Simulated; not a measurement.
# AlAs+ (quartet): correlated methods under varied settings

Aim: run AlAs+ (quartet) at one geometry under a spread of methods and options, and see what each costs and gives.

The runs use an electronic-structure code, Gaussian basis; the settings change from run to run.

22 further runs of the same task are left out: 2 for a known fault of the program, 14 that didn't finish, 6 set aside as unsound or not needed.

### Step 1. What is computed

The geometry is a PBE0/def2-TZVP stationary point (not a proven minimum). No spin-orbit coupling is included. The filled d shell of As may be among the frozen orbitals whatever the setting's name suggests; the logs give the count.

2 atoms, charge 1, spin multiplicity 4.

Atoms are counted from 1 here; the program's logs count them from 0.

Bond lengths: Al1–As2 2.582 Å.

### Step 2. CASSCF(3,5)/def2-mTZVP

Contents of in.yaml:

```yaml
crystal:
  periodic: [false, false, false]
  atoms:
    - {symbol: Al, position_ang: [0.000000, 0.000000, 0.000000]}
    - {symbol: As, position_ang: [0.000000, 0.000000, 2.582200]}
basis:
  gaussian: {orbitals: def2-mTZVP}
total_charge: 1
magnetization: {spin_polarized: false, initial_magnetization: 3}
correlation: {active_space: {window: {electrons: 3, orbitals: 5}}}
output: {forces: true}
```

Launch:

```
> dft run in.yaml --threads 1 --pin off --events-out ev --progress --plain --max-ram 2393MiB
```

The log of the run:

```text
Functional definition: HF
  name "HF"
  cite "Fock, Z. Phys. 61, 126 (1930) doi:10.1007/BF01340294"
  parent pbe
  exchange = exact_x
  correlation = 0
565 factors; integrals over basis functions are off by at most 7.0e-4 eV
mean field evaluation 1: about -67370.7391 eV, gradient 1.1e1 eV
mean field evaluation 2: about -67370.7548 eV, gradient 1.1e1 eV
mean field evaluation 4: about -67371.4375 eV, gradient 9.6e-1 eV
mean field evaluation 8: about -67371.4686 eV, gradient 3.2e-1 eV
mean field evaluation 16: about -67371.4775 eV, gradient 2.5e-6 eV
mean field -67371.47745971 eV, -2475.8561306169 hartree, gradient 3.7e-6 eV, S^2 3.750000; 1 other end points of the search recorded, 0 dependent functions left out
reference -67371.47745971 eV, -2475.8561306169 hartree; 24, 21 occupied and 34, 37 virtual orbitals, 565 factors
state -67371.57387821 eV, -2475.8596739313 hartree
the orbitals are reached from a further start. From the first start the search ends at -67371.56994170 eV, -2475.8595292672 hartree
the calculation of the forces begins
Total energy: -67371.57387821 eV, -2475.8596739313 hartree
Atom 0 at     0.000000     0.000000     0.000000 Å, force    -0.000000     0.000000    -1.003586 eV/Å
Atom 1 at     0.000000     0.000000     2.582200 Å, force     0.000000    -0.000000     1.003586 eV/Å
Dipole moment:     0.000000    -0.000000    -1.062834 e Å
```

It took 18 s on 1 thread of Intel Xeon at 2.50GHz, shared host.

From the report: 10 determinants; active occupations 1.00, 1.00, 1.00, 0.00, 0.00.

### Step 3. BCCD(T)/cc-pVDZ

Contents of in.yaml:

```yaml
crystal:
  periodic: [false, false, false]
  atoms:
    - {symbol: Al, position_ang: [0.000000, 0.000000, 0.000000]}
    - {symbol: As, position_ang: [0.000000, 0.000000, 2.582200]}
basis:
  gaussian: {orbitals: cc-pVDZ}
total_charge: 1
magnetization: {spin_polarized: true, initial_magnetization: 3}
hamiltonian: {xc: {name: r2SCAN}}
correlation: {method: bccd_t, electrons: outside_noble_gas}
```

Launched as before.

The log of the run, cut to the lines that bear on the results:

```text
Functional definition: r2SCAN
  name "r2SCAN"
  cite "Furness, Kaplan, Ning, Perdew & Sun, J. Phys. Chem. Lett. 11, 8208 (2020) doi:10.1021/acs.jpclett.0c02405"
  cite "Furness, Kaplan, Ning, Perdew & Sun, J. Phys. Chem. Lett. 11, 9248 (2020) doi:10.1021/acs.jpclett.0c03077"
  parent r2scan
[...]
511 factors; integrals over basis functions are off by at most 7.8e-4 eV
[...]
mean field -67427.26029160 eV, -2477.9061118777 hartree, gradient 5.0e-6 eV, S^2 3.764353; 0 other end points of the search recorded, 0 dependent functions left out
19 core orbitals not correlated: weight in the atoms' cores, before any rotation towards them, 1.000 or more for the frozen orbitals, at most 0.000 for the correlated occupied ones
reference -67370.58847310 eV, -2475.8234609615 hartree; 5, 2 occupied and 21, 24 virtual orbitals, 511 factors
second order -2.54149653 eV of doubles, -0.13026327 eV of singles
cycle   1  -3.11083839 eV  change   -4.4e-1 eV  update   6.7e-2
[...]
cycle  12  -3.33039783 eV  change    7.3e-7 eV  update   4.5e-6
perturbative correction -0.08882610 eV, -0.0032642990 hartree
Total energy: -67374.00769703 eV, -2475.9491151233 hartree
```

It took 9.5 s on 1 thread of Intel Xeon at 2.50GHz, shared host.

From the report: ⟨S²⟩ of the determinant 3.764 (pure quartet: 3.75); correlation -3.4192 eV; largest double amplitude 0.09.

### Step 4. BCCD/cc-pVDZ

Changes to in.yaml since step 3:

```diff
@@ -9,3 +9,3 @@
 magnetization: {spin_polarized: true, initial_magnetization: 3}
-hamiltonian: {xc: {name: r2SCAN}}
-correlation: {method: bccd_t, electrons: outside_noble_gas}
+hamiltonian: {xc: {name: B3LYP}}
+correlation: {method: bccd, electrons: valence}
```

The command is unchanged.

The log of the run, cut to the lines that bear on the results:

```text
Functional definition: B3LYP
  name "B3LYP"
  cite "Stephens, Devlin, Chabalowski & Frisch, J. Phys. Chem. 98, 11623 (1994) doi:10.1021/j100096a001"
  cite "Becke, Phys. Rev. A 38, 3098 (1988) doi:10.1103/PhysRevA.38.3098"
  cite "Lee, Yang & Parr, Phys. Rev. B 37, 785 (1988) doi:10.1103/PhysRevB.37.785"
  cite "Vosko, Wilk & Nusair, Can. J. Phys. 58, 1200 (1980) doi:10.1139/p80-159"
[...]
511 factors; integrals over basis functions are off by at most 7.8e-4 eV
[...]
mean field -67430.08952483 eV, -2478.0100842811 hartree, gradient 2.5e-6 eV, S^2 3.757351; 0 other end points of the search recorded, 0 dependent functions left out
14 core orbitals not correlated: weight in the atoms' cores, before any rotation towards them, 1.000 or more for the frozen orbitals, at most 0.000 for the correlated occupied ones
reference -67370.60206032 eV, -2475.8239602824 hartree; 10, 7 occupied and 21, 24 virtual orbitals, 511 factors
second order -3.05053097 eV of doubles, -0.24086467 eV of singles
cycle   1  -3.65073607 eV  change   -3.6e-1 eV  update   6.7e-2
[...]
cycle  11  -3.85734035 eV  change    2.2e-6 eV  update   1.1e-5
Total energy: -67374.45940067 eV, -2475.9657149257 hartree
```

It took 6.5 s on 1 thread of Intel Xeon at 2.50GHz, shared host.

From the report: ⟨S²⟩ of the determinant 3.757 (pure quartet: 3.75); correlation -3.8573 eV; largest double amplitude 0.09.

### Step 5. CCSDT(Q)/cc-pVDZ

Contents of in.yaml:

```yaml
crystal:
  periodic: [false, false, false]
  atoms:
    - {symbol: Al, position_ang: [0.000000, 0.000000, 0.000000]}
    - {symbol: As, position_ang: [0.000000, 0.000000, 2.582200]}
basis:
  gaussian: {orbitals: cc-pVDZ, fitting: {mean_field: def2-universal-jkfit}}
total_charge: 1
magnetization: {spin_polarized: true, initial_magnetization: 3}
hamiltonian: {xc: {name: PBE0}}
correlation: {method: ccsdt_q, electrons: outside_noble_gas, diis_vectors: 1}
output: {forces: true}
```

The command is unchanged.

The log of the run, cut to the lines that bear on the results:

```text
Functional definition: PBE0
  name "PBE0"
  cite "Adamo & Barone, J. Chem. Phys. 110, 6158 (1999) doi:10.1063/1.478522"
  cite "Perdew, Burke & Ernzerhof, Phys. Rev. Lett. 77, 3865 (1996) doi:10.1103/PhysRevLett.77.3865"
  parent pbe
[...]
394 factors; integrals over basis functions are off by at most 5.1e-2 eV
[...]
mean field -67417.98273949 eV, -2477.5651681261 hartree, gradient 1.4e-6 eV, S^2 3.761490; 0 other end points of the search recorded, 0 dependent functions left out
19 core orbitals not correlated: weight in the atoms' cores, before any rotation towards them, 1.000 or more for the frozen orbitals, at most 0.000 for the correlated occupied ones
reference -67370.69541440 eV, -2475.8273909816 hartree; 5, 2 occupied and 21, 24 virtual orbitals, 394 factors
second order -2.52902161 eV of doubles, -0.10359798 eV of singles
cycle   1  -3.07385754 eV  change   -4.4e-1 eV  update   7.2e-2
[...]
cycle  29  -3.39405737 eV  change    2.1e-7 eV  update   7.8e-7
perturbative correction -0.00603695 eV, -0.0002218540 hartree
[...]
Total energy: -67374.09550872 eV, -2475.9523421433 hartree
Atom 0 at     0.000000     0.000000     0.000000 Å, force    -0.000000     0.000000    -0.572688 eV/Å
Atom 1 at     0.000000     0.000000     2.582200 Å, force     0.000000    -0.000000     0.572688 eV/Å
Dipole moment:    -0.000000    -0.000000    -1.025256 e Å
```

Run time: 57 s. Hardware: 1 thread of Intel Xeon at 2.50GHz, shared host; peak memory 0.3 GiB.

From the report: ⟨S²⟩ of the determinant 3.761 (pure quartet: 3.75); correlation -3.4001 eV; T1 0.021; largest double amplitude 0.10. The orbitals are Kohn-Sham ones, so correlation energy and T1 don't compare with those on Hartree-Fock orbitals.

### Step 6. CISD/cc-pVDZ

Contents of in.yaml:

```yaml
crystal:
  periodic: [false, false, false]
  atoms:
    - {symbol: Al, position_ang: [0.000000, 0.000000, 0.000000]}
    - {symbol: As, position_ang: [0.000000, 0.000000, 2.582200]}
basis:
  gaussian: {orbitals: cc-pVDZ}
total_charge: 1
magnetization: {spin_polarized: false, initial_magnetization: 3}
correlation: {active_space: {ras: {orbitals: [7, 3, 21], electrons: 17, max_holes: 2, max_particles: 2}, fixed_orbitals: true}}
scf: {lower_state_search: full}
```

Launched as before.

The log of the run:

```text
Functional definition: HF
  name "HF"
  cite "Fock, Z. Phys. 61, 126 (1930) doi:10.1007/BF01340294"
  parent pbe
  exchange = exact_x
  correlation = 0
511 factors; integrals over basis functions are off by at most 7.8e-4 eV
mean field evaluation 1: about -67370.1548 eV, gradient 8.1e0 eV
mean field evaluation 2: about -67370.1574 eV, gradient 8.1e0 eV
mean field evaluation 4: about -67370.7721 eV, gradient 8.9e-1 eV
mean field evaluation 8: about -67370.8059 eV, gradient 5.2e-2 eV
mean field evaluation 16: about -67340.3758 eV, gradient 2.3e2 eV
mean field evaluation 32: about -67340.0661 eV, gradient 1.2e2 eV
mean field evaluation 64: about -67370.7919 eV, gradient 3.1e-1 eV
mean field evaluation 96: about -67370.8060 eV, gradient 2.3e-6 eV
mean field -67370.80603271 eV, -2475.8314561296 hartree, gradient 4.0e-6 eV, S^2 3.750000; 6 other end points of the search recorded, 0 dependent functions left out
reference -67370.80603271 eV, -2475.8314561296 hartree; 24, 21 occupied and 21, 24 virtual orbitals, 511 factors
state -67374.34853852 eV, -2475.9616408171 hartree
Total energy: -67374.34853852 eV, -2475.9616408171 hartree
```

Run time: 65 s. Hardware: 1 thread of Intel Xeon at 2.50GHz, shared host.

From the report: 71,375 determinants.

### Step 7. The runs in one table

Where basis and cores are those of an earlier FCI/cc-pVDZ run (-67374.2227 eV), and the state is the same kind, the miss against it is given.

```tsv
level	correlated	functions	energy (eV)	from FCI (meV)	time
CASSCF(3,5)/def2-mTZVP		58	-67371.5739		18 s
BCCD(T)/cc-pVDZ (on r2SCAN orbitals)	outside noble gas	45	-67374.0077	215.0	9.5 s
BCCD/cc-pVDZ (on B3LYP orbitals)	valence	45	-67374.4594		6.5 s
CCSDT(Q)/cc-pVDZ (on PBE0 orbitals)	outside noble gas	45	-67374.0955	127.1	57 s
CISD/cc-pVDZ	valence	45	-67374.3485		65 s
```

### Step 8. Summary of results

| quantity | value |
| --- | --- |
| runs | 5 |
| quickest | BCCD/cc-pVDZ (on B3LYP orbitals), 6.5 s |
| slowest | CISD/cc-pVDZ, 65 s |

**Reading.** Total energies in different bases, with other cores or another treatment of relativity can't be set against each other. CISD/cc-pVDZ took 10 times as long as BCCD/cc-pVDZ (on B3LYP orbitals); the jobs differ in more than the method. Among the correlated runs with a miss given, it spans +127 to +215 meV. Cores frozen from Kohn-Sham orbitals shift the total energy.
